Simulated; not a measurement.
# BH₄OSSi radical: single points with varied inputs

How do the results and run time of BH₄OSSi radical respond when the settings are drawn wide?

Program: an electronic-structure code, Gaussian basis. Level of theory: the settings change from run to run. These are calculated values, not measurements.

## 1. The geometry

The structure was relaxed beforehand with PBE0-D4 in a triple-zeta def2 set.

SMILES `[SiH3]O[B]S`, 8 atoms, charge 0, spin multiplicity 2.

Atoms are counted from 1 here; the program's logs count them from 0.

Bond lengths: Si1–O2 1.664 Å, Si1–H5 1.479 Å, Si1–H6 1.482 Å, Si1–H7 1.482 Å, O2–B3 1.334 Å, B3–S4 1.796 Å, S4–H8 1.341 Å. Angles: O2–Si1–H5 106.1°, O2–Si1–H6 109.6°, O2–Si1–H7 109.5°, H5–Si1–H6 110.6°, H5–Si1–H7 110.6°, H6–Si1–H7 110.2°, Si1–O2–B3 130.9°, O2–B3–S4 123.3°, B3–S4–H8 95.3°.

## 2. revPBE0/aug-cc-pVTZ

Options: restricted open-shell orbitals, atoms shaken by 0.03 Å, finite nuclei, D3(BJ) dispersion.

in.yaml reads:

```yaml
crystal:
  periodic: [false, false, false]
  atoms:
    - {symbol: Si, position_ang: [-0.848002, 1.233583, 0.271448]}
    - {symbol: O, position_ang: [0.369996, 0.198448, -0.318542]}
    - {symbol: B, position_ang: [0.581234, -1.029357, -0.086608]}
    - {symbol: S, position_ang: [1.982692, -1.893399, -0.780139]}
    - {symbol: H, position_ang: [-0.654401, 2.508690, -0.487194]}
    - {symbol: H, position_ang: [-0.875162, 1.345598, 1.662956]}
    - {symbol: H, position_ang: [-2.169309, 0.632392, -0.237972]}
    - {symbol: H, position_ang: [1.710708, -3.093891, -0.116949]}
basis:
  gaussian: {orbitals: aug-cc-pVTZ, nuclear_model: gaussian}
magnetization: {spin_polarized: false, initial_magnetization: 1}
hamiltonian: {xc: {name: revPBE0}, dispersion: d3bj}
```

Launch:

```sh
dft run in.yaml --threads 4 --pin off --events-out ev --progress --plain --max-ram 10444MiB
```

Output:

```text
Functional definition: revPBE0
  name "revPBE0"
  cite "Zhang & Yang, Phys. Rev. Lett. 80, 890 (1998) doi:10.1103/PhysRevLett.80.890"
  cite "Adamo & Barone, J. Chem. Phys. 110, 6158 (1999) doi:10.1063/1.478522"
  cite "Perdew, Burke & Ernzerhof, Phys. Rev. Lett. 77, 3865 (1996) doi:10.1103/PhysRevLett.77.3865"
  parameter a = 0.25
  parameter kappa = 1.245
  parameter beta = 0.06672455060314922
  exchange = (1 - a)*pbe_x(kappa = kappa, mu = beta*pi^2/3) + a*exact_x
  correlation = pbe_c(beta = beta)
1424 factors; their error is unknown
mean field evaluation 1: about -21494.2635 eV, gradient 5.3e1 eV
mean field evaluation 2: about -21481.0714 eV, gradient 9.4e1 eV
mean field evaluation 4: about -21499.2320 eV, gradient 3.7e0 eV
mean field evaluation 8: about -21499.3543 eV, gradient 2.3e-1 eV
mean field evaluation 16: about -21494.3454 eV, gradient 5.3e1 eV
mean field -21499.35442966 eV, -790.0867025041 hartree, gradient 2.6e-5 eV, S^2 0.750000; 0 other end points of the search recorded, 0 dependent functions left out
reference -21499.35449597 eV, -790.0867049411 hartree; 24, 23 occupied and 260, 261 virtual orbitals, 1424 factors
Total energy: -21499.70942305 eV, -790.0997482707 hartree
```

It took 7.5 s on 4 threads of Arm Neoverse V1, shared host; peak memory 0.77 GiB.

## 3. B2PLYP/cc-pVTZ-DK

Set apart from the defaults: relativity set to scalar.

in.yaml reads:

```yaml
crystal:
  periodic: [false, false, false]
  atoms:
    - {symbol: Si, position_ang: [-0.896738, 1.222310, 0.197275]}
    - {symbol: O, position_ang: [0.326668, 0.229484, -0.338290]}
    - {symbol: B, position_ang: [0.609863, -1.041714, -0.050558]}
    - {symbol: S, position_ang: [2.000371, -1.927780, -0.762738]}
    - {symbol: H, position_ang: [-0.669340, 2.536829, -0.442230]}
    - {symbol: H, position_ang: [-0.830505, 1.341040, 1.673296]}
    - {symbol: H, position_ang: [-2.205833, 0.661686, -0.213929]}
    - {symbol: H, position_ang: [1.757615, -3.078956, -0.118625]}
basis:
  gaussian: {orbitals: cc-pVTZ-DK}
magnetization: {spin_polarized: true, initial_magnetization: 1}
hamiltonian: {xc: {name: B2PLYP}, pseudopotentials: {relativity: scalar}}
```

The command is unchanged.

Output, shortened:

```text
Functional definition: B2PLYP
  name "B2PLYP"
  cite "Grimme, J. Chem. Phys. 124, 034108 (2006) doi:10.1063/1.2148954"
  cite "Becke, Phys. Rev. A 38, 3098 (1988) doi:10.1103/PhysRevA.38.3098"
  cite "Lee, Yang & Parr, Phys. Rev. B 37, 785 (1988) doi:10.1103/PhysRevB.37.785"
[...]
1067 factors; integrals over basis functions are off by at most 9.5e-4 eV
[...]
mean field -21537.72537543 eV, -791.4968087524 hartree, gradient 6.5e-6 eV, S^2 0.754023; 0 other end points of the search recorded, 0 dependent functions left out
12 core orbitals not correlated: weight in the atoms' cores, before any rotation towards them, 1.000 or more for the frozen orbitals, at most 0.000 for the correlated occupied ones
reference -21537.72554796 eV, -791.4968150929 hartree; 12, 11 occupied and 160, 161 virtual orbitals, 1067 factors
second order -20.23563709 eV of doubles, -0.00000000 eV of singles
Total energy: -21543.18916998 eV, -791.6975994986 hartree
Relativity: scalar
```

It took 4.4 s on 4 threads of Arm Neoverse V1, shared host; peak memory 0.48 GiB.

⟨S²⟩ 0.754.

## 4. B2PLYP/def2-TZVPD

Options: multiplicity 4.

Changes to in.yaml since step 3:

```diff
@@ -12,4 +12,5 @@
 basis:
-  gaussian: {orbitals: cc-pVTZ-DK}
-magnetization: {spin_polarized: true, initial_magnetization: 1}
-hamiltonian: {xc: {name: B2PLYP}, pseudopotentials: {relativity: scalar}}
+  gaussian: {orbitals: def2-TZVPD}
+magnetization: {spin_polarized: true, initial_magnetization: 3}
+hamiltonian: {xc: {name: B2PLYP}}
+output: {forces: true}
```

The command is unchanged.

Output, shortened:

```text
Functional definition: B2PLYP
  name "B2PLYP"
  cite "Grimme, J. Chem. Phys. 124, 034108 (2006) doi:10.1063/1.2148954"
  cite "Becke, Phys. Rev. A 38, 3098 (1988) doi:10.1103/PhysRevA.38.3098"
  cite "Lee, Yang & Parr, Phys. Rev. B 37, 785 (1988) doi:10.1103/PhysRevB.37.785"
[...]
1326 factors; integrals over basis functions are off by at most 9.2e-4 eV
[...]
mean field -21484.73118432 eV, -789.5493081498 hartree, gradient 7.0e-6 eV, S^2 3.762326; 4 other end points of the search recorded, 0 dependent functions left out
12 core orbitals not correlated: weight in the atoms' cores, before any rotation towards them, 1.000 or more for the frozen orbitals, at most 0.000 for the correlated occupied ones
reference -21484.73137481 eV, -789.5493151503 hartree; 13, 10 occupied and 177, 180 virtual orbitals, 1326 factors
second order -19.02941592 eV of doubles, -0.00000000 eV of singles
[...]
Total energy: -21489.86931711 eV, -789.7381310471 hartree
Atom 0 at    -0.896738     1.222310     0.197275 Å, force     0.394905    -0.224142    -0.210465 eV/Å
Atom 1 at     0.326668     0.229484    -0.338290 Å, force    -0.518249     2.445290    -0.563054 eV/Å
Atom 2 at     0.609863    -1.041714    -0.050558 Å, force    -2.000929    -1.071754     1.945658 eV/Å
Atom 3 at     2.000371    -1.927780    -0.762738 Å, force     2.133972    -1.064736    -1.210149 eV/Å
Atom 4 at    -0.669340     2.536829    -0.442230 Å, force    -0.054069    -0.068641     0.062205 eV/Å
Atom 5 at    -0.830505     1.341040     1.673296 Å, force    -0.047561     0.006818    -0.073951 eV/Å
Atom 6 at    -2.205833     0.661686    -0.213929 Å, force     0.043680     0.051147     0.055983 eV/Å
Atom 7 at     1.757615    -3.078956    -0.118625 Å, force     0.048251    -0.073983    -0.006227 eV/Å
Dipole moment:     0.395734    -0.351297    -0.162009 e Å
```

It took 26 s on 4 threads of Arm Neoverse V1, shared host; peak memory 1 GiB.

Largest force 2.990 eV/Å, dipole 2.66 D, ⟨S²⟩ 3.762.

## 5. PBEsol/ANO-RCC-VTZP

Options: restricted open-shell orbitals, coordinates scaled by 1.25, a point charge of -1.00 e beside it, D4 dispersion.

in.yaml reads:

```yaml
crystal:
  periodic: [false, false, false]
  atoms:
    - {symbol: Si, position_ang: [-1.120923, 1.527888, 0.246594]}
    - {symbol: O, position_ang: [0.408335, 0.286855, -0.422863]}
    - {symbol: B, position_ang: [0.762328, -1.302143, -0.063198]}
    - {symbol: S, position_ang: [2.500464, -2.409724, -0.953422]}
    - {symbol: H, position_ang: [-0.836675, 3.171037, -0.552787]}
    - {symbol: H, position_ang: [-1.038131, 1.676300, 2.091620]}
    - {symbol: H, position_ang: [-2.757291, 0.827107, -0.267412]}
    - {symbol: H, position_ang: [2.197018, -3.848695, -0.148282]}
basis:
  gaussian: {orbitals: ANO-RCC-VTZP, point_charges: [{charge: -1.00, position_ang: [6.486, 0.225, -0.886]}]}
magnetization: {spin_polarized: false, initial_magnetization: 1}
hamiltonian: {xc: {name: PBEsol}, dispersion: d4}
output: {forces: true}
```

The command is unchanged.

Output, shortened:

```text
Functional definition: PBEsol
  name "PBEsol"
  cite "Perdew et al., Phys. Rev. Lett. 100, 136406 (2008) doi:10.1103/PhysRevLett.100.136406"
  cite "Perdew, Burke & Ernzerhof, Phys. Rev. Lett. 77, 3865 (1996) doi:10.1103/PhysRevLett.77.3865"
  parent pbesol
[...]
1393 factors; their error is unknown
[...]
mean field -21490.85081513 eV, -789.7742004343 hartree, gradient 2.1e-5 eV, S^2 0.750000; 2 other end points of the search recorded, 0 dependent functions left out
[...]
reference -21490.85090255 eV, -789.7742036469 hartree; 24, 23 occupied and 160, 161 virtual orbitals, 1393 factors
Total energy: -21490.91459966 eV, -789.7765444722 hartree
Relativity: scalar
Atom 0 at    -1.120923     1.527888     0.246594 Å, force     1.008544    -1.053961    -0.256389 eV/Å
Atom 1 at     0.408335     0.286855    -0.422863 Å, force    -1.285691    -2.533924     1.893907 eV/Å
Atom 2 at     0.762328    -1.302143    -0.063198 Å, force     0.598669     3.460503    -1.819605 eV/Å
Atom 3 at     2.500464    -2.409724    -0.953422 Å, force    -2.798797    -1.223028     2.705001 eV/Å
Atom 4 at    -0.836675     3.171037    -0.552787 Å, force    -0.344928    -2.650976     1.193691 eV/Å
Atom 5 at    -1.038131     1.676300     2.091620 Å, force    -0.108586    -0.244944    -2.834391 eV/Å
Atom 6 at    -2.757291     0.827107    -0.267412 Å, force     2.505786     1.045449     0.760425 eV/Å
Atom 7 at     2.197018    -3.848695    -0.148282 Å, force     0.415863     3.204032    -1.635924 eV/Å
Dipole moment:    -0.083919     0.179494     0.180735 e Å
```

It took 8.5 s on 4 threads of Arm Neoverse V1, shared host; peak memory 0.47 GiB.

Largest force 4.080 eV/Å, dipole 1.29 D.

## 6. LC-wPBE/6-31G*

Set apart from the defaults: charge +1, multiplicity 1.

in.yaml reads:

```yaml
crystal:
  periodic: [false, false, false]
  atoms:
    - {symbol: Si, position_ang: [-0.896738, 1.222310, 0.197275]}
    - {symbol: O, position_ang: [0.326668, 0.229484, -0.338290]}
    - {symbol: B, position_ang: [0.609863, -1.041714, -0.050558]}
    - {symbol: S, position_ang: [2.000371, -1.927780, -0.762738]}
    - {symbol: H, position_ang: [-0.669340, 2.536829, -0.442230]}
    - {symbol: H, position_ang: [-0.830505, 1.341040, 1.673296]}
    - {symbol: H, position_ang: [-2.205833, 0.661686, -0.213929]}
    - {symbol: H, position_ang: [1.757615, -3.078956, -0.118625]}
basis:
  gaussian: {orbitals: "6-31G*"}
total_charge: 1
hamiltonian: {xc: {name: LC-wPBE}}
```

Same command.

Output, shortened:

```text
Functional definition: LC-wPBE
  name "LC-wPBE"
  cite "Vydrov & Scuseria, J. Chem. Phys. 125, 234109 (2006) doi:10.1063/1.2409292"
  cite "Heyd & Scuseria, J. Chem. Phys. 120, 7274 (2004) doi:10.1063/1.1668634"
  cite "Ernzerhof & Perdew, J. Chem. Phys. 109, 3313 (1998) doi:10.1063/1.476928"
  cite "Perdew, Burke & Ernzerhof, Phys. Rev. Lett. 77, 3865 (1996) doi:10.1103/PhysRevLett.77.3865"
  parent pbe
[...]
872 factors; their error is unknown
288 factors; integrals over basis functions are off by at most 1.3e-5 eV
[...]
mean field -21485.62701826 eV, -789.5822294398 hartree, gradient 4.3e-5 eV, S^2 0.000000; 0 other end points of the search recorded, 0 dependent functions left out
reference -21485.62701826 eV, -789.5822294401 hartree; 23, 23 occupied and 53, 53 virtual orbitals, 872 factors
Total energy: -21485.62701826 eV, -789.5822294401 hartree
```

It took 0.8 s on 4 threads of Arm Neoverse V1, shared host.

## 7. r2SCAN0/6-31G*

Set apart from the defaults: charge -1, multiplicity 1.

Changes to in.yaml since step 6:

```diff
@@ -13,3 +13,4 @@
   gaussian: {orbitals: "6-31G*"}
-total_charge: 1
-hamiltonian: {xc: {name: LC-wPBE}}
+total_charge: -1
+hamiltonian: {xc: {name: r2SCAN0}}
+output: {forces: true}
```

Same command.

Output, shortened:

```text
Functional definition: r2SCAN0
  name "r2SCAN0"
  cite "Bursch, Neugebauer, Ehlert & Grimme, J. Chem. Phys. 156, 134105 (2022) doi:10.1063/5.0086040"
  cite "Furness, Kaplan, Ning, Perdew & Sun, J. Phys. Chem. Lett. 11, 8208 (2020) doi:10.1021/acs.jpclett.0c02405"
  cite "Furness, Kaplan, Ning, Perdew & Sun, J. Phys. Chem. Lett. 11, 9248 (2020) doi:10.1021/acs.jpclett.0c03077"
  parent r2scan
[...]
727 factors; integrals over basis functions are off by at most 9.9e-4 eV
[...]
mean field -21496.93763291 eV, -789.9978868616 hartree, gradient 9.4e-6 eV, S^2 0.000000; 0 other end points of the search recorded, 0 dependent functions left out
[...]
reference -21496.93764149 eV, -789.9978871769 hartree; 24, 24 occupied and 52, 52 virtual orbitals, 727 factors
Total energy: -21496.93764149 eV, -789.9978871769 hartree
Atom 0 at    -0.896738     1.222310     0.197275 Å, force     1.418019    -2.347750    -0.155551 eV/Å
Atom 1 at     0.326668     0.229484    -0.338290 Å, force     0.119311     3.892716    -1.619255 eV/Å
Atom 2 at     0.609863    -1.041714    -0.050558 Å, force    -3.115215    -1.870738     3.117656 eV/Å
Atom 3 at     2.000371    -1.927780    -0.762738 Å, force     1.997750    -0.446827    -1.353449 eV/Å
Atom 4 at    -0.669340     2.536829    -0.442230 Å, force    -0.025443     0.239678    -0.076096 eV/Å
Atom 5 at    -0.830505     1.341040     1.673296 Å, force    -0.165420     0.238772     0.113256 eV/Å
Atom 6 at    -2.205833     0.661686    -0.213929 Å, force    -0.235762     0.204144     0.014496 eV/Å
Atom 7 at     1.757615    -3.078956    -0.118625 Å, force     0.006759     0.090005    -0.041058 eV/Å
Dipole moment:    -0.157693     0.549495    -0.095479 e Å
```

Wall time 1.9 s (4 threads of Arm Neoverse V1, shared host).

Largest force 4.788 eV/Å.

## 8. RPBE/def2-mTZVPP

This run has charge +1, multiplicity 1, unrestricted orbitals.

Changes to in.yaml since step 7:

```diff
@@ -12,5 +12,5 @@
 basis:
-  gaussian: {orbitals: "6-31G*"}
-total_charge: -1
-hamiltonian: {xc: {name: r2SCAN0}}
-output: {forces: true}
+  gaussian: {orbitals: def2-mTZVPP}
+total_charge: 1
+magnetization: {spin_polarized: true, initial_magnetization: 0}
+hamiltonian: {xc: {name: RPBE}}
```

The command is unchanged.

Output:

```text
Functional definition: RPBE
  name "RPBE"
  cite "Hammer, Hansen & Nørskov, Phys. Rev. B 59, 7413 (1999) doi:10.1103/PhysRevB.59.7413"
  cite "Perdew, Burke & Ernzerhof, Phys. Rev. Lett. 77, 3865 (1996) doi:10.1103/PhysRevLett.77.3865"
  parameter kappa = 0.804
  parameter beta = 0.06672455060314922
  exchange = rpbe_x(kappa = kappa, mu = beta*pi^2/3)
  correlation = pbe_c(beta = beta)
1049 factors; their error is unknown
mean field evaluation 1: about -21480.2635 eV, gradient 6.3e1 eV
mean field evaluation 2: about -21359.1675 eV, gradient 1.4e2 eV
mean field evaluation 4: about -21492.7495 eV, gradient 1.6e1 eV
mean field evaluation 8: about -21494.3389 eV, gradient 1.4e-1 eV
mean field evaluation 16: about -21494.3166 eV, gradient 1.2e-4 eV
mean field -21494.31662186 eV, -789.9015664824 hartree, gradient 2.5e-5 eV, S^2 0.000000; 0 other end points of the search recorded, 0 dependent functions left out
reference -21494.31666522 eV, -789.9015680758 hartree; 23, 23 occupied and 94, 94 virtual orbitals, 1049 factors
Total energy: -21494.31666522 eV, -789.9015680758 hartree
```

Run time: 1.5 s. Hardware: 4 threads of Arm Neoverse V1, shared host.

⟨S²⟩ 0.000.

## 9. HSE06/pcseg-2

This run has D3(BJ) with three-body dispersion, high accuracy.

Changes to in.yaml since step 8:

```diff
@@ -12,5 +12,5 @@
 basis:
-  gaussian: {orbitals: def2-mTZVPP}
-total_charge: 1
-magnetization: {spin_polarized: true, initial_magnetization: 0}
-hamiltonian: {xc: {name: RPBE}}
+  gaussian: {orbitals: pcseg-2}
+magnetization: {spin_polarized: true, initial_magnetization: 1}
+hamiltonian: {xc: {name: HSE06}, dispersion: d3bjatm}
+accuracy: high
```

The command is unchanged.

Output, shortened:

```text
Functional definition: HSE06
  name "HSE06"
  cite "Heyd, Scuseria & Ernzerhof, J. Chem. Phys. 118, 8207 (2003) doi:10.1063/1.1564060"
  cite "Krukau, Vydrov, Izmaylov & Scuseria, J. Chem. Phys. 125, 224106 (2006) doi:10.1063/1.2404663"
  cite "Heyd & Scuseria, J. Chem. Phys. 120, 7274 (2004) doi:10.1063/1.1668634"
  cite "Ernzerhof & Perdew, J. Chem. Phys. 109, 3313 (1998) doi:10.1063/1.476928"
  cite "Perdew, Burke & Ernzerhof, Phys. Rev. Lett. 77, 3865 (1996) doi:10.1103/PhysRevLett.77.3865"
  parent pbe
[...]
  # The whole range is PBE's own exchange, as in plane waves. The composition of these papers is wPBEh.
[...]
3291 factors; integrals over basis functions are off by at most 2.6e-8 eV
113 factors; integrals over basis functions are off by at most 1.9e-9 eV
[...]
mean field -21493.61270132 eV, -789.8756978795 hartree, gradient 2.9e-8 eV, S^2 0.753467; 0 other end points of the search recorded, 0 dependent functions left out
reference -21493.61270584 eV, -789.8756980456 hartree; 24, 23 occupied and 160, 161 virtual orbitals, 3291 factors
Total energy: -21493.73138463 eV, -789.8800594106 hartree
```

It took 13 s on 4 threads of Arm Neoverse V1, shared host; peak memory 1.1 GiB.

⟨S²⟩ 0.753.

## 10. CAM-B3LYP/def2-SVP

This run has restricted open-shell orbitals, atoms shaken by 0.03 Å, D4 dispersion.

in.yaml reads:

```yaml
crystal:
  periodic: [false, false, false]
  atoms:
    - {symbol: Si, position_ang: [-0.870460, 1.206835, 0.224455]}
    - {symbol: O, position_ang: [0.296818, 0.236667, -0.340671]}
    - {symbol: B, position_ang: [0.588675, -1.051322, -0.024194]}
    - {symbol: S, position_ang: [2.023534, -1.883960, -0.762135]}
    - {symbol: H, position_ang: [-0.647004, 2.525536, -0.475273]}
    - {symbol: H, position_ang: [-0.821107, 1.358988, 1.694344]}
    - {symbol: H, position_ang: [-2.252751, 0.676114, -0.149708]}
    - {symbol: H, position_ang: [1.751131, -3.068220, -0.091787]}
basis:
  gaussian: {orbitals: def2-SVP}
magnetization: {spin_polarized: false, initial_magnetization: 1}
hamiltonian: {xc: {name: CAM-B3LYP}, dispersion: d4}
output: {forces: true}
```

Launched as before.

Output, shortened:

```text
Functional definition: CAM-B3LYP
  name "CAM-B3LYP"
  cite "Yanai, Tew & Handy, Chem. Phys. Lett. 393, 51 (2004) doi:10.1016/j.cplett.2004.06.011"
  cite "Iikura, Tsuneda, Yanai & Hirao, J. Chem. Phys. 115, 3540 (2001) doi:10.1063/1.1383587"
  cite "Becke, Phys. Rev. A 38, 3098 (1988) doi:10.1103/PhysRevA.38.3098"
  cite "Lee, Yang & Parr, Phys. Rev. B 37, 785 (1988) doi:10.1103/PhysRevB.37.785"
  cite "Vosko, Wilk & Nusair, Can. J. Phys. 58, 1200 (1980) doi:10.1139/p80-159"
[...]
  # Exact exchange under (alpha + beta erf(omega r))/r, Becke's under what is left of 1/r.
[...]
801 factors; integrals over basis functions are off by at most 1.1e-3 eV
294 factors; integrals over basis functions are off by at most 1.7e-5 eV
[...]
mean field -21493.42487260 eV, -789.8687953014 hartree, gradient 6.2e-5 eV, S^2 0.750000; 0 other end points of the search recorded, 0 dependent functions left out
[...]
reference -21493.42499805 eV, -789.8687999117 hartree; 24, 23 occupied and 60, 61 virtual orbitals, 801 factors
Total energy: -21493.57134774 eV, -789.8741781634 hartree
Atom 0 at    -0.870460     1.206835     0.224455 Å, force    -2.127610     1.627631    -0.067652 eV/Å
Atom 1 at     0.296818     0.236667    -0.340671 Å, force     1.432558    -2.203895    -0.149739 eV/Å
Atom 2 at     0.588675    -1.051322    -0.024194 Å, force     0.402792     0.796341    -0.654283 eV/Å
Atom 3 at     2.023534    -1.883960    -0.762135 Å, force    -0.698390    -0.805797     0.821801 eV/Å
Atom 4 at    -0.647004     2.525536    -0.475273 Å, force    -0.124459    -0.336427     0.330509 eV/Å
Atom 5 at    -0.821107     1.358988     1.694344 Å, force     0.128192     0.005488     0.120456 eV/Å
Atom 6 at    -2.252751     0.676114    -0.149708 Å, force     0.629910     0.182722     0.142584 eV/Å
Atom 7 at     1.751131    -3.068220    -0.091787 Å, force     0.357007     0.733937    -0.543675 eV/Å
Dipole moment:    -0.108978    -0.033761     0.138334 e Å
```

It took 1.8 s on 4 threads of Arm Neoverse V1, shared host.

Largest force 2.680 eV/Å, dipole 0.86 D.

## 11. The runs in one table

```tsv
level	charge	multiplicity	geometry	functions	energy (eV)	time
revPBE0/aug-cc-pVTZ	0	2	shaken	284	-21499.709	7.5 s
B2PLYP/cc-pVTZ-DK	0	2	relaxed	184	-21543.189	4.4 s
B2PLYP/def2-TZVPD	0	4	relaxed	202	-21489.869	26 s
PBEsol/ANO-RCC-VTZP	0	2	scaled, point charge	184	-21490.915	8.5 s
LC-wPBE/6-31G*	1	1	relaxed	76	-21485.627	0.8 s
r2SCAN0/6-31G*	-1	1	relaxed	76	-21496.938	1.9 s
RPBE/def2-mTZVPP	1	1	relaxed	117	-21494.317	1.5 s
HSE06/pcseg-2	0	2	relaxed	184	-21493.731	13 s
CAM-B3LYP/def2-SVP	0	2	shaken	84	-21493.571	1.8 s
```

## 12. Summary of results

| quantity | value |
| --- | --- |
| runs | 9 |
| quickest | LC-wPBE/6-31G*, 0.8 s |
| slowest | B2PLYP/def2-TZVPD, 26 s |
| spread of total energies, same state and geometry | 49.5 eV |

In words: Run time spans a factor of 33, from LC-wPBE/6-31G* to B2PLYP/def2-TZVPD. The jobs differ in tasks and options as well as level. Total energies at one charge and spin differ by 49 eV between levels, so only differences within one level mean anything. Some of these runs are scalar-relativistic and others not, which shifts the totals of all-electron atoms past neon by several eV an atom and more; core potentials, where a basis has them, take the core out of the total altogether.
